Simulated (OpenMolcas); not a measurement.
# A workflow on CH6AlNO (SMILES [CH3][Al]([NH2])[OH]), part 3 of 3

OpenMolcas 26.06.

**6. The energy along one coordinate at MC-PDFT[tPBE](2,2)/ANO-RCC-VDZP (DKH2, RICD fitting) (run 5)**

step5.inp

```
* CH6AlNO MC-PDFT
>>> EXPORT MOLCAS_PRINT=2
>>> COPY $CurrDir/step2.RasOrb $Project.RasOrb
>>> ForEach K in (1, 2, 3, 4, 5, 6, 7, 8, 9)

&GATEWAY
 Coord=$CurrDir/point$K.xyz
 Basis=ANO-RCC-VDZP
 Group=NoSym
 RICD

&SEWARD

&RASSCF
 FileOrb=$Project.RasOrb
 Spin=1
 Nactel=2 0 0
 Inactive=19
 Ras2=2
 OrbListing=Nothing
 OrbAppear=Compact

&MCPDFT
 KSDFT=T:PBE
>>> EndDo
```

Run with:

```bash
$ export MOLCAS_MEM=1860
$ pymolcas step5.inp > step5.log
```

Log:

```text
--- Start Module: gateway ---

                                              &GATEWAY

                       available to each process: 1.9 GB of memory, 1 thread

++    Symmetry information:
      ---------------------

                    Character Table for C1

                             E
                    a        1  x, y, xy, Rz, z, xz, Ry, yz, Rx, I
--

++    Basis set information:
      ----------------------

      Basis set label: C.ANO-RCC...3S2P1D.

      Electronic valence basis set:
      ------------------
      Associated Effective Charge   6.000000 au
      Associated Actual Charge      6.000000 au
      Nuclear Model: Point charge

      Shell  nPrim  nBasis  Cartesian Spherical Contaminant
         s      14       3        X
         p       9       2        X
         d       4       1                 X

      Basis set label: AL.ANO-RCC...4S3P1D.

      Electronic valence basis set:
      ------------------
      Associated Effective Charge  13.000000 au
      Associated Actual Charge     13.000000 au
      Nuclear Model: Point charge

      Shell  nPrim  nBasis  Cartesian Spherical Contaminant
         s      17       4        X
         p      12       3        X
         d       5       1                 X

      Basis set label: N.ANO-RCC...3S2P1D.

      Electronic valence basis set:
      ------------------
      Associated Effective Charge   7.000000 au
      Associated Actual Charge      7.000000 au
      Nuclear Model: Point charge

      Shell  nPrim  nBasis  Cartesian Spherical Contaminant
         s      14       3        X
         p       9       2        X
         d       4       1                 X

      Basis set label: O.ANO-RCC...3S2P1D.

      Electronic valence basis set:
      ------------------
      Associated Effective Charge   8.000000 au
      Associated Actual Charge      8.000000 au
      Nuclear Model: Point charge

      Shell  nPrim  nBasis  Cartesian Spherical Contaminant
         s      14       3        X
         p       9       2        X
         d       4       1                 X

      Basis set label: H.ANO-RCC...2S1P.

      Electronic valence basis set:
      ------------------
      Associated Effective Charge   1.000000 au
      Associated Actual Charge      1.000000 au
      Nuclear Model: Point charge

      Shell  nPrim  nBasis  Cartesian Spherical Contaminant
         s       8       2        X
         p       4       1        X
--

++    Molecular structure info:
      -------------------------

                    ************************************************
                    **** Cartesian Coordinates / bohr, angstrom ****
                    ************************************************

     Center  Label                x              y              z                     x              y              z
        1      C1              -2.513789       1.926665      -0.045053             -1.330240       1.019547      -0.023841
        2      AL2              0.540764      -0.097610      -0.184893              0.286160      -0.051653      -0.097841
        3      N3               0.800412      -3.010812       1.441595              0.423560      -1.593253       0.762859
[... 6 lines of this table left out ...]
       10      H10              4.593849       0.164117      -2.105232              2.430960       0.086847      -1.114041

                    ***************************************
                    *    InterNuclear Distances / bohr    *
                    ***************************************

               1 C1            2 AL2           3 N3            4 O4            5 H5            6 H6
    1 C1       0.000000
    2 AL2      3.667089        0.000000
    3 N3       6.129660        3.346584        0.000000
    4 O4       5.905430        3.213875        5.685783        0.000000
[... 5 lines of this table left out ...]
   10 H10      7.607196        4.492627        6.086897        1.803767        8.108084        8.194785

               7 H7            8 H8            9 H9           10 H10
    7 H7       0.000000
    8 H8       6.051186        0.000000
    9 H9       8.186740        2.960559        0.000000
   10 H10      9.203191        7.779754        6.048206        0.000000

                    *******************************************
                    *    InterNuclear Distances / angstrom    *
                    *******************************************

               1 C1            2 AL2           3 N3            4 O4            5 H5            6 H6
    1 C1       0.000000
    2 AL2      1.940540        0.000000
    3 N3       3.243676        1.770936        0.000000
    4 O4       3.125019        1.700709        3.008787        0.000000
[... 5 lines of this table left out ...]
   10 H10      4.025555        2.377396        3.221047        0.954513        4.290613        4.336493

               7 H7            8 H8            9 H9           10 H10
    7 H7       0.000000
    8 H8       3.202150        0.000000
    9 H9       4.332236        1.566660        0.000000
   10 H10      4.870119        4.116869        3.200573        0.000000

[... 154 lines left out ...]
      Convergence after 11 iterations
[... 12 lines left out ...]
      conf/sym  11     Coeff  Weight
[... 14 lines left out ...]
      RASSCF energy for state  1                   -413.29932077
[... 42 lines left out ...]
      Dipole Moment (debye):
[... 111 lines left out ...]
      Wave function energy weight                0.00
[... 279 lines left out ...]
      Nuclear repulsion energy =  157.80600282
[... 89 lines left out ...]
      printout of CI-coefficients larger than  0.05 for root  1
[... 9 lines left out ...]
      *                                                    Final results                                                     *
[... 19 lines left out ...]
::    RASSCF root number  1 Total energy:   -413.31148795
[... 85 lines left out ...]
      Spin density orbitals for root   1 are written to the SPDORB.1 file
[... 117 lines left out ...]
      Total MCPDFT energy for state   1                                  -414.46332321
[... 296 lines left out ...]
      Convergence after 11 iterations
[... 12 lines left out ...]
      conf/sym  11     Coeff  Weight
[... 14 lines left out ...]
      RASSCF energy for state  1                   -413.30558351
[... 42 lines left out ...]
      Dipole Moment (debye):
[... 111 lines left out ...]
      Wave function energy weight                0.00
[... 280 lines left out ...]
      Nuclear repulsion energy =  156.71951438
[... 89 lines left out ...]
      printout of CI-coefficients larger than  0.05 for root  1
[... 9 lines left out ...]
      *                                                    Final results                                                     *
[... 19 lines left out ...]
::    RASSCF root number  1 Total energy:   -413.28142185
[... 85 lines left out ...]
      Spin density orbitals for root   1 are written to the SPDORB.1 file
[... 117 lines left out ...]
      Total MCPDFT energy for state   1                                  -414.43254458
[... 296 lines left out ...]
      Convergence after 13 iterations
[... 12 lines left out ...]
      conf/sym  11     Coeff  Weight
[... 14 lines left out ...]
      RASSCF energy for state  1                   -413.24169309
[... 42 lines left out ...]
      Dipole Moment (debye):
[... 111 lines left out ...]
      Wave function energy weight                0.00
[... 279 lines left out ...]
      Nuclear repulsion energy =  155.39551325
[... 89 lines left out ...]
      printout of CI-coefficients larger than  0.05 for root  1
[... 9 lines left out ...]
      *                                                    Final results                                                     *
[... 19 lines left out ...]
::    RASSCF root number  1 Total energy:   -413.19779501
[... 85 lines left out ...]
      Spin density orbitals for root   1 are written to the SPDORB.1 file
[... 117 lines left out ...]
      Total MCPDFT energy for state   1                                  -414.34101460
[... 295 lines left out ...]
      Convergence after 11 iterations
[... 12 lines left out ...]
      conf/sym  11     Coeff  Weight
[... 14 lines left out ...]
      RASSCF energy for state  1                   -413.16231247
[... 42 lines left out ...]
      Dipole Moment (debye):
[... 111 lines left out ...]
      Wave function energy weight                0.00
[... 278 lines left out ...]
      Nuclear repulsion energy =  154.08611096
[... 89 lines left out ...]
      printout of CI-coefficients larger than  0.05 for root  1
[... 9 lines left out ...]
      *                                                    Final results                                                     *
[... 19 lines left out ...]
::    RASSCF root number  1 Total energy:   -413.13950037
[... 85 lines left out ...]
      Spin density orbitals for root   1 are written to the SPDORB.1 file
[... 117 lines left out ...]
      Total MCPDFT energy for state   1                                  -414.26575498
[... 295 lines left out ...]
      Convergence after 38 iterations
[... 12 lines left out ...]
      conf/sym  11     Coeff  Weight
[... 14 lines left out ...]
      RASSCF energy for state  1                   -413.13780566
[... 42 lines left out ...]
      Dipole Moment (debye):
[... 26 lines left out ...]
      Total       -0.6228   1.1643  -0.5989  -0.8390   0.1141   0.1141   0.1125  -0.0020   0.2178   0.3400
--

      Natural Bond Order analysis for root number:  1

++    Natural Bond Order analysis
      ---------------------------
      Based on LoProp computed density
      -------------------------------------------------------------------------------------
      Atom A       Atom B       Bond Order
        C1           AL2            0.802
      -------------------------------------------------------------------------------------
      NBO located      1.605 electrons involved in    1 bonds.
      NBO located      0.986 non-bonded electrons on atom C1
      NBO located      0.951 non-bonded electrons on atom AL2
      NBO located      1.000 non-bonded electrons on atom AL2
      NBO located      0.998 non-bonded electrons on atom AL2
      NBO located      0.998 non-bonded electrons on atom AL2
      NBO located      0.997 non-bonded electrons on atom AL2
      NBO located      1.002 non-bonded electrons on atom N3
      NBO located      0.981 non-bonded electrons on atom N3
      NBO located      0.999 non-bonded electrons on atom O4
      NBO located      0.953 non-bonded electrons on atom O4
      The remaining   11.313 electrons are to be considered as diffuse
--

--

      Average orbitals are written to the RASORB file
      Natural orbitals for root   1 are written to the RASORB.1 file
      Spin density orbitals for root   1 are written to the SPDORB.1 file

--- Stop Module: rasscf /rc=_RC_ALL_IS_WELL_ ---
--- Module rasscf spent 4 seconds ---

--- Start Module: mcpdft ---

                                              &MCPDFT

                       available to each process: 1.9 GB of memory, 1 thread

 ###############################################################################
 ###    WARNING: Deprecation warning: KSDF should be replaced                ###
 ###    with FUNC keyword                                                    ###
 ###############################################################################

++    Wave function specifications:
      -----------------------------

      Number of closed shell electrons          38
      Number of electrons in active shells       2
      Max number of holes in RAS1 space          0
      Max nr of electrons in RAS3 space          0
      Number of inactive orbitals               19
      Number of active orbitals                  2
      Number of secondary orbitals              69
      Spin quantum number                      0.0
      State symmetry                             1
      Number of CSFs                             3
      Number of RASSCF root(s) available         1
--

++    Orbital specifications:
      -----------------------

      Symmetry species                           1
                                                 a
      Frozen orbitals                            0
      Inactive orbitals                         19
      Active orbitals                            2
      RAS1 orbitals                              0
      RAS2 orbitals                              2
      RAS3 orbitals                              0
      Secondary orbitals                        69
      Deleted orbitals                           0
      Number of basis functions                 90
--

++    MCPDFT specifications:
      ----------------------

      Cholesky decomposition                     On
      Type of calculation                        MC-PDFT
      On-Top Functional                          T:PBE
      Exchange scaling factor                    1.00
      Correlation scaling factor                 1.00
      Wave function energy weight                0.00
--

      Numerical integration parameters
      --------------------------------
      Radial quadrature type:                         MHL
      Size of radial grid:                            75
      Lebedev angular grid:                           29
      Angular grid pruned with the crowding factor:  3.00E+00
                                 and fading factor:  6.00E+00
      Screening threshold for integral computation:   1.00E-11
      Radial quadrature accuracy:                     1.00E-25
      Maximum batch size:                             128
      AO values are stored on disk

++    DFT functional specifications:
      ------------------------------
      Using Libxc version: 6.2.2
      Please cite the following reference:
      S. Lehtola, C. Steigemann, M. J.T. Oliveira, and M. A.L. Marques.,  SoftwareX 7, 1–5 (2018) doi:10.1016/j.softx.2017.11.002

      * Perdew, Burke & Ernzerhof
        - J. P. Perdew, K. Burke, and M. Ernzerhof.,  Phys. Rev. Lett. 77, 3865 (1996) doi:10.1103/PhysRevLett.77.3865
        - J. P. Perdew, K. Burke, and M. Ernzerhof.,  Phys. Rev. Lett. 78, 1396 (1997) doi:10.1103/PhysRevLett.78.1396
      * Perdew, Burke & Ernzerhof
        - J. P. Perdew, K. Burke, and M. Ernzerhof.,  Phys. Rev. Lett. 77, 3865 (1996) doi:10.1103/PhysRevLett.77.3865
        - J. P. Perdew, K. Burke, and M. Ernzerhof.,  Phys. Rev. Lett. 78, 1396 (1997) doi:10.1103/PhysRevLett.78.1396
--
   File JOBOLD not found -- use JOBIPH.
      The MO-coefficients are taken from the file:
      JOBIPH
 Reference MC-SCF energies taken from JOBIPH

++    MC-PDFT RESULTS, STATE 0001
      ---------------------------

      MCSCF reference energy                                             -413.13780566

      Integrated total density:                                                 40.000
      Integrated alpha density before functional transformation:                20.000
      Integrated  beta density before functional transformation:                20.000
      Integrated alpha density  after functional transformation:                20.984
      Integrated  beta density  after functional transformation:                19.016
      Integrated alpha tau     before functional transformation:                 0.000
      Integrated  beta tau     before functional transformation:                 0.000
      Integrated alpha tau      after functional transformation:                 0.000
      Integrated  beta tau      after functional transformation:                 0.000
      NOTE:
      Densities after transformation are intermediate quantities
      and should not be interpreted as real spin densities

      Exchange energy scaling factor                                          1.000000
      Correlation energy scaling factor                                       1.000000

      Integrated alpha exchange energy                                      -20.568287
      Integrated beta  exchange energy                                      -19.736481
      Integrated  correlation   energy                                       -1.316158

      Nuclear Repulsion energy                                            153.32165703
      CASSCF contribution energy                                         -372.63757238
      On-top energy                                                       -41.62092573

      Total MCPDFT energy for state   1                                  -414.25849811
--

::    MCPDFT root number  1 Total energy:   -414.25849811

--- Stop Module: mcpdft /rc=_RC_ALL_IS_WELL_ ---
--- Module mcpdft spent 1 second ---

>>> END FOREACH

.##################.
.# Happy landing! #.
.##################.

    Timing: Wall=63.99 User=57.74 System=5.99
```

Run time: 65 s. Hardware: 1 thread of Intel Xeon 6975P-C (Granite Rapids), shared host; peak memory 0.083 GiB.

The scan, from its lowest point:

```tsv
H8–N3 (Å)	energy (kJ/mol)
0.906	32.1
1.007	0.0
1.108	15.7
1.259	80.8
1.460	191.3
1.712	321.1
2.014	436.6
2.417	518.7
3.021	537.8
```

**7. Summary of results**

What follows sums up all 3 parts.

| quantity | value |
| --- | --- |
| run 1, HF/ANO-RCC-MB: total energy | -413.01358 Eh |
| run 1, HF/ANO-RCC-MB: dipole moment | 2.33 D |
| run 1, HF/ANO-RCC-MB: HOMO energy | -11.12 eV |
| run 1, HF/ANO-RCC-MB: LUMO energy | 3.97 eV |
| run 1, HF/ANO-RCC-MB: HOMO–LUMO gap | 15.09 eV |
| run 2, CASSCF(2,2)/ANO-RCC-VDZP: total energy | -413.31149 Eh |
| run 2, CASSCF(2,2)/ANO-RCC-VDZP: dipole moment (CASSCF density) | 1.96 D |
| run 3, CASPT2(2,2)/ANO-RCC-VDZP: lowest energy of the scan | -413.89037 Eh |
| run 4, SC-NEVPT2(2,2)/ANO-RCC-VDZP: lowest energy of the scan | -413.88930 Eh |
| run 5, MC-PDFT[tPBE](2,2)/ANO-RCC-VDZP: lowest energy of the scan | -414.46332 Eh |

Mulliken charges (run 1, HF/ANO-RCC-MB) run from -0.91 on O4 to +1.48 on Al2.
